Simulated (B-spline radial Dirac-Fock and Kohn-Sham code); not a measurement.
**An X-ray data sheet for U⁵⁰⁺, step by step**

What does theory give for the U⁵⁰⁺ ion? The session works out its X-ray form factor and Compton profile and the binding energy of each subshell.

Program: B-spline radial Dirac-Fock and Kohn-Sham code, version 2. Model: a free atom or ion on a radial basis; each step names its model. All values are calculated, but those marked as tabulated.

## (1) What is computed

Uranium as U⁵⁰⁺, 1s2 2s2 2p6 3s2 3p6 3d10 4s2 4p6 4d6.

```yaml
nuclear_charge: 92
electrons: 42
mass_number: 238
nuclear_rms_radius: 5.8571 fm
```

## (2) Scattering by the electron cloud

Model: Dirac-Fock average of configuration, finite nucleus; form factor of the spherical density, Waller-Hartree incoherent function, impulse-approximation Compton profiles.

Recorded inputs:

```ini
task = scatter
Z = 92
charge = 50
configuration = 1s2 2s2 2p6 3s2 3p6 3d10 4s2 4p6 4d6
mass_number = 238
rms_radius = 5.8571  # fm
s = [0.0, 0.05, 0.1, 0.15, 0.2, 0.25, 0.3, 0.35, 0.4, 0.45, 0.5, 0.6, 0.7, 0.8, 0.9, 1.0, 1.1, 1.2, 1.4, 1.6, 1.8, 2.0, 2.5, 3.0, 3.5, 4.0, 5.0, 6.0]  # 1/A
pz = [0, 0.1, 0.2, 0.3, 0.4, 0.5, 0.6, 0.8, 1.0, 1.2, 1.4, 1.6, 1.8, 2.0, 2.5, 3.0, 4.0, 5.0, 7.0, 10.0, 15.0, 20.0, 30.0, 40.0, 60.0, 100.0]  # a.u.
photon_energy = [1000, 2000, 5000, 8047.8, 30000, 50000, 100000, 500000]  # eV
```

The program writes no log. Results of the run, from its result record (rounded, main fields):

```text
{
  "status": "converged",
  "form_factor [e]": [42.0, 41.964, 41.855, 41.675, 41.425, 41.108, 40.725, 40.28, 39.777, 39.22, 38.613, 37.268, 35.782, 34.196, 32.551, 30.886, 29.234, 27.627, 24.634, 22.03, 19.85, 18.066, 14.862, 12.556, 10.561, 8.8131, 6.3613, 5.1384],
  "incoherent": [3.5874e-11, 0.031262, 0.12462, 0.2788, 0.49175, 0.76064, 1.082, 1.4518, 1.8657, 2.3187, 2.806, 3.8631, 4.9978, 6.1748, 7.3646, 8.5447, 9.6997, 10.82, 12.943, 14.906, 16.72, 18.388, 21.922, 24.651, 26.833, 28.669, 31.621, 33.834],
  "compton_total [1/a.u.]": [1.6392, 1.6391, 1.6387, 1.638, 1.637, 1.6357, 1.6342, 1.6303, 1.6252, 1.6189, 1.6115, 1.603, 1.5932, 1.5822, 1.5496, 1.5096, 1.409, 1.2871, 1.0229, 0.70822, 0.43427, 0.27722, 0.1201, 0.059101, 0.019637, 0.0046412],
  "shells": ["1s1/2", "2s1/2", "2p1/2", "2p3/2", "3s1/2", "3p1/2", "3p3/2", "3d3/2", "3d5/2", "4s1/2", "4p1/2", "4p3/2", "4d3/2", "4d5/2"],
  "occupation": [2.0, 2.0, 2.0, 4.0, 2.0, 2.0, 4.0, 4.0, 6.0, 2.0, 2.0, 4.0, 2.4, 3.6],
  "mean_momentum [a.u.]": [111.28, 39.571, 51.339, 41.349, 19.916, 23.638, 20.727, 24.773, 23.882, 11.87, 13.317, 12.244, 13.865, 13.535],
  "r2 [bohr^2]": 1.9719,
  "r_inverse [1/bohr]": 694.11,
  "r1 [bohr]": 7.3282,
  "coherent [b]": [1170.9, 1163.0, 1110.8, 1023.1, 413.37, 221.55, 78.534, 4.697],
  "incoherent_cross_section [b]": [0.026885, 0.1063, 0.62669, 1.4825, 8.2304, 11.494, 14.317, 11.45],
  "radial_jk": {
    "4d": {"j0": [1.0, 0.99795, 0.99184, 0.98172, 0.9677, 0.94993, 0.92861, 0.90394, 0.87619, 0.84564, 0.81259, 0.7403, 0.66203, 0.58057, 0.4986, 0.4186, 0.34273, 0.27273, 0.15518, 0.071244, 0.020061, -0.0035335, 0.0096812, 0.047866, 0.064231, 0.05702, 0.020601, -0.0021528], "j2": [0.0, 0.00081813, 0.00326, 0.0072881, 0.012841, 0.019834, 0.028161, 0.037698, 0.048302, 0.059817, 0.072075, 0.098112, 0.12496, 0.15119, 0.17545, 0.19661, 0.21375, 0.22625, 0.23615, 0.22673, 0.20175, 0.16681, 0.072915, 0.012886, -0.0042066, 0.0036335, 0.028793, 0.03361], "j4": [0.0, 2.3306e-07, 3.717e-06, 1.8717e-05, 5.8714e-05, 0.00014197, 0.00029096, 0.00053163, 0.00089258, 0.0014042, 0.0020975, 0.0041515, 0.0072812, 0.011664, 0.017405, 0.024519, 0.032925, 0.042446, 0.063728, 0.085636, 0.10515, 0.11968, 0.12625, 0.096832, 0.055359, 0.021842, -0.0023944, 0.0047391], "r2": 0.11115, "r4": 0.01804, "r6": 0.0038391}
  }
}
```

The scattering functions against s = sin θ / λ:

```
s (1/Å)  f (e)  f / N    S(s)
      0  42.00  1.000       0
  0.100  41.86  0.997  0.1246
  0.200  41.43  0.986  0.4917
  0.300  40.72  0.970   1.082
  0.400  39.78  0.947   1.866
  0.500  38.61  0.919   2.806
  0.700  35.78  0.852   4.998
  0.900  32.55  0.775   7.365
   1.10  29.23  0.696   9.700
   1.40  24.63  0.587   12.94
   1.80  19.85  0.473   16.72
   2.50  14.86  0.354   21.92
   3.50  10.56  0.251   26.83
   5.00  6.361  0.151   31.62
```

## (3) Hole states by ΔSCF

Model: Dirac-Fock average of configuration, Delta-SCF, finite nucleus, first-order Breit with its frequency dependence, self-energy and vacuum polarisation.

Recorded inputs:

```ini
task = binding
```

The program writes no log. Results of the run, from its result record (rounded, main fields):

```text
{
  "status": "converged",
  "shells": ["K", "L1", "L2", "L3", "M1", "M2", "M3", "M4", "M5", "N1", "N2", "N3", "N4,5"],
  "total_energy_parts [Ha]": [-26283.9234, 40.9583327, -4.25447761, -1.00908032, 33.8787042, -7.98920013],
  "koopmans [eV]": [118952.0, 24444.4, 23636.0, 19802.9, 8062.03, 7701.34, 6787.78, 6227.57, 6043.04, 3635.51, 3467.45, 3176.34, 2892.97],
  "dirac_coulomb [eV]": [118882.0, 24414.4, 23600.6, 19773.1, 8053.61, 7691.82, 6780.07, 6217.42, 6033.64, 3634.12, 3465.92, 3175.12, 2891.63],
  "gaunt [eV]": [-533.892, -66.3998, -110.445, -70.6839, -14.3293, -23.214, -14.7401, -10.5983, -7.65884, -4.59195, -7.18885, -4.5644, -2.58904],
  "retardation [eV]": [39.5953, 6.29049, 11.0103, 11.1185, 1.47709, 2.3433, 2.3688, 1.10234, 1.07092, 0.559159, 0.819893, 0.826769, 0.446967],
  "breit_frequency [eV]": [12.3452, -0.990519, -0.397432, 5.52325, -0.271191, -0.438733, 1.2158, -0.0998539, 0.0317252, -0.0894354, -0.161149, 0.390576, -0.0128731],
  "self_energy [eV]": [-341.298, -55.8095, -4.8832, -5.12974, -13.4024, -1.53205, -1.4247, 0.826184, 0.357319, -4.2424, -0.472286, -0.455836, 0.156693],
  "vacuum_polarisation [eV]": [85.1484, 13.4105, 1.56352, -0.398194, 3.20378, 0.415321, -0.122573, -0.139751, -0.130073, 1.01759, 0.135863, -0.0403365, -0.0422388],
  "binding [eV]": [118144.0, 24310.9, 23497.4, 19713.6, 8030.29, 7669.39, 6767.37, 6208.51, 6027.31, 3626.78, 3459.05, 3171.27, 2889.59],
  "mean_radius [bohr]": [0.0136585, 0.0565068, 0.0458152, 0.0559837, 0.145634, 0.136818, 0.154161, 0.133092, 0.138223, 0.297549, 0.293277, 0.319398, 0.314564]
}
```

total_energy_parts: Dirac-Coulomb, Gaunt, retardation, frequency dependence, self-energy, vacuum polarisation. 

Each level as Koopmans' value plus corrections (eV):

```
level        -ε  relaxation    Breit      QED   binding
    K  118952.4      -70.75  -481.95  -256.15  118143.5
   L1   24444.4      -29.93   -61.10   -42.40   24310.9
   L2   23636.0      -35.48   -99.83    -3.32   23497.4
   L3   19802.9      -29.72   -54.04    -5.53   19713.6
   M1    8062.0       -8.42   -13.12   -10.20    8030.3
   M2    7701.3       -9.52   -21.31    -1.12    7669.4
   M3    6787.8       -7.71   -11.16    -1.55    6767.4
   M4    6227.6      -10.15    -9.60     0.69    6208.5
   M5    6043.0       -9.40    -6.56     0.23    6027.3
   N1    3635.5       -1.39    -4.12    -3.22    3626.8
   N2    3467.5       -1.53    -6.53    -0.34    3459.1
   N3    3176.3       -1.23    -3.35    -0.50    3171.3
 N4,5    2893.0       -1.34    -2.15     0.11    2889.6
```

## (4) What came out

| quantity | value |
| --- | --- |
| rms radius of the electron cloud | 0.217 bohr |
| form factor halves at | 1.7 1/Å |
| Compton profile at zero | 1.639 1/a.u. |
| deepest level listed, K (1s) | 118143.5 eV |
| least bound, N4,5 (4d) | 2889.6 eV |
| ionisation energy, NIST (theoretical) | 2867.00 eV |

What this shows: f falls from 42 to half of that at s = 1.7 1/Å. Incoherent scattering outweighs coherent from 500 keV on, among the energies asked. For K (1s), relaxation takes off 70.7 eV, Breit terms shift it by -481.95 and QED by -256.15 eV. NIST's ionisation energy differs by -22.59 eV from the least binding energy; the calculation averages open shells over their j components and terms. The Hartree-Fock and Dirac-Fock values hold no electron correlation.
